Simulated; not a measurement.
**Molecular dynamics of Sr8Cu3Br8O8, charge -1**

Input file:

```yaml
accuracy: low
crystal:
  lattice:
    - [0.0, 0.0, -19.12149]
    - [-4.033944, 4.033944, 0.0]
    - [4.033944, 4.033944, -19.12149]
  atoms:
    - { symbol: Sr, position: [0.97291293, 0.51618374, -0.06156301] }
    - { symbol: Sr, position: [0.12380563, 0.53496059, -0.04259827] }
    - { symbol: Cu, position: [0.4509597, 0.49110222, 0.04597073] }
    - { symbol: Br, position: [0.62731088, 0.47903816, 0.0297778] }
    - { symbol: Br, position: [0.3554306, 0.48324785, -0.00957648] }
    - { symbol: O, position: [0.16215728, 0.24195669, 0.33209525] }
    - { symbol: O, position: [0.21323621, 0.73776908, 0.29973967] }
    - { symbol: Sr, position: [0.89171859, 0.47846445, 0.51333063] }
    - { symbol: Sr, position: [0.01322242, 0.4967743, 0.56926169] }
    - { symbol: Cu, position: [0.53341999, 0.52847241, 0.45870149] }
    - { symbol: Br, position: [0.72992803, 0.51130418, 0.44439018] }
    - { symbol: Br, position: [0.41578571, 0.53291264, 0.41950838] }
    - { symbol: O, position: [0.3291357, 0.29540962, 0.6640752] }
    - { symbol: O, position: [0.29662703, 0.74277454, 0.70591947] }
    - { symbol: Sr, position: [0.38859175, 0.0001138, 0.02966298] }
    - { symbol: Sr, position: [0.53388445, -0.01823712, 0.06651896] }
    - { symbol: Br, position: [0.1280012, 0.00858126, 0.01260917] }
    - { symbol: Br, position: [0.89901209, -0.00879429, -0.05485509] }
    - { symbol: O, position: [0.78260098, 0.74895946, 0.23568798] }
    - { symbol: O, position: [0.73196684, 0.32575815, 0.2523034] }
    - { symbol: Sr, position: [0.49783522, -0.00615656, 0.41788316] }
    - { symbol: Sr, position: [0.56802877, 0.02052034, 0.51771394] }
    - { symbol: Cu, position: [-0.05316774, -0.01357457, 0.55707363] }
    - { symbol: Br, position: [0.11760308, -0.02120873, 0.54811532] }
    - { symbol: Br, position: [0.81023701, -0.03189437, 0.52907536] }
    - { symbol: O, position: [0.70028433, 0.7450718, 0.79887475] }
    - { symbol: O, position: [0.69590712, 0.2483695, 0.81445744] }
total_charge: -1
basis:
  ecutwfc: 420.0
kpoints:
  mp_grid: { grid: [2, 2, 2] }
hamiltonian:
  xc: pbesol
scf:
  occupations: { method: fermi_dirac, width: 0.05 }
  lower_state_search: "off"
md:
  timestep: 1
  n_steps: 270
  ensemble: nvt_langevin
  temperature: 1170.0
  initial_velocities: maxwell_boltzmann
  seed: 925866
  friction: 0.005
```

Launched with:

```bash
$ dft run input.yaml --threads 4 --pin off --max-ram 10240MiB --backend cpu --events-out ev --progress --plain --runs-dir out
```

It goes on from the last frame of an earlier run, with new velocities.

Output, in part (step lines):

```
md step     0: t =     0.00 fs  T =  1126.7 K  F+E_penalty+E_count = -74108.13620513 eV  E_kin = 3.932089 eV  (22 SCF iters)
md step     1: t =     1.00 fs  T =  1125.3 K  F+E_penalty+E_count = -74108.12506954 eV  E_kin = 3.927254 eV  (15 SCF iters)
md step     2: t =     2.00 fs  T =  1090.8 K  F+E_penalty+E_count = -74108.11720230 eV  E_kin = 3.806946 eV  (15 SCF iters)
md step     3: t =     3.00 fs  T =  1087.6 K  F+E_penalty+E_count = -74108.11367981 eV  E_kin = 3.795858 eV  (15 SCF iters)
md step     4: t =     4.00 fs  T =  1069.9 K  F+E_penalty+E_count = -74108.11621887 eV  E_kin = 3.733818 eV  (14 SCF iters)
md step     5: t =     5.00 fs  T =  1103.8 K  F+E_penalty+E_count = -74108.12249593 eV  E_kin = 3.852142 eV  (8 SCF iters)
md step     6: t =     6.00 fs  T =  1131.3 K  F+E_penalty+E_count = -74108.13048345 eV  E_kin = 3.948329 eV  (8 SCF iters)
md step     7: t =     7.00 fs  T =  1115.3 K  F+E_penalty+E_count = -74108.14209430 eV  E_kin = 3.892318 eV  (9 SCF iters)
[... lines left out ...]
md step   270: t =   270.00 fs  T =   681.0 K  F+E_penalty+E_count = -74105.85487324 eV  E_kin = 2.376709 eV  (11 SCF iters)
```

The steps, from the saved trajectory:

| time (fs) | T (K) | potential energy less start (eV) |
| --- | --- | --- |
| 0 | 1127 | 0.000 |
| 9 | 1169 | -0.009 |
| 18 | 916 | 0.502 |
| 27 | 786 | 0.940 |
| 36 | 869 | 0.853 |
| 45 | 861 | 0.838 |
| 54 | 757 | 1.056 |
| 63 | 875 | 0.803 |
| 72 | 875 | 0.624 |
| 81 | 815 | 0.847 |
| 90 | 853 | 0.512 |
| 99 | 916 | 0.194 |
| 108 | 947 | 0.388 |
| 117 | 913 | 0.587 |
| 126 | 929 | 0.420 |
| 135 | 986 | 0.446 |
| 144 | 850 | 0.862 |
| 153 | 839 | 0.895 |
| 162 | 892 | 0.688 |
| 171 | 973 | 0.634 |
| 180 | 1138 | 0.514 |
| 189 | 1180 | 0.582 |
| 198 | 1181 | 0.539 |
| 207 | 1139 | 0.392 |
| 216 | 1083 | 0.591 |
| 225 | 1130 | 0.617 |
| 234 | 1188 | 0.560 |
| 243 | 1056 | 0.985 |
| 252 | 976 | 1.457 |
| 261 | 831 | 1.804 |
| 270 | 681 | 2.281 |

All steps were run. The mean temperature of the second half is 13 % below the set value. A run of 0.27 ps of so small a system gives no equilibrium averages. Limits of this set-up: coarse k mesh, no spin, though dangling bonds at a vacancy may carry it, a small cell, in which the defect meets its images, a typed lattice constant that wasn't relaxed here, low accuracy level, charged cell in a uniform background, uncorrected.

Mean squared displacements from the first frame to the last, about the centre of mass: Sr 0.36 Å², Cu 0.30 Å², Br 0.54 Å², O 0.30 Å².

Last frame:

```xyz
27
Lattice="0.0000 0.0000 -19.1215 -4.0339 4.0339 0.0000 4.0339 4.0339 -19.1215" Properties=species:S:1:pos:R:3
Sr -1.727 1.422 -17.866
Sr -2.368 1.511 -1.915
Cu -1.990 2.048 -9.071
Br -2.299 1.815 -12.289
Br -2.469 2.289 -5.900
O -0.056 2.103 -9.319
O -2.129 4.058 -9.377
Sr 0.137 4.570 -26.643
Sr 0.087 3.998 -11.172
Cu 0.015 3.423 -19.312
Br -0.085 3.455 -22.594
Br 0.286 3.163 -15.763
O 1.763 3.399 -19.442
O -0.004 5.300 -19.355
Sr -0.181 0.353 -7.615
Sr 0.248 0.002 -10.945
Br -0.574 -0.422 -3.077
Br 0.392 -0.299 -15.950
O -1.860 3.399 -19.047
O 0.095 1.699 -19.059
Sr 2.183 1.288 -17.379
Sr 1.940 1.385 -20.597
Cu 1.921 2.287 -9.152
Br 2.356 1.944 -12.222
Br 1.578 2.340 -24.936
O -0.150 6.218 -28.612
O 2.136 4.239 -28.231
```

Time of the run: 32 min on 4 threads of Intel(R) Xeon(R) Platinum 8488C (Sapphire Rapids) (shared host), peak memory 2.6 GiB.
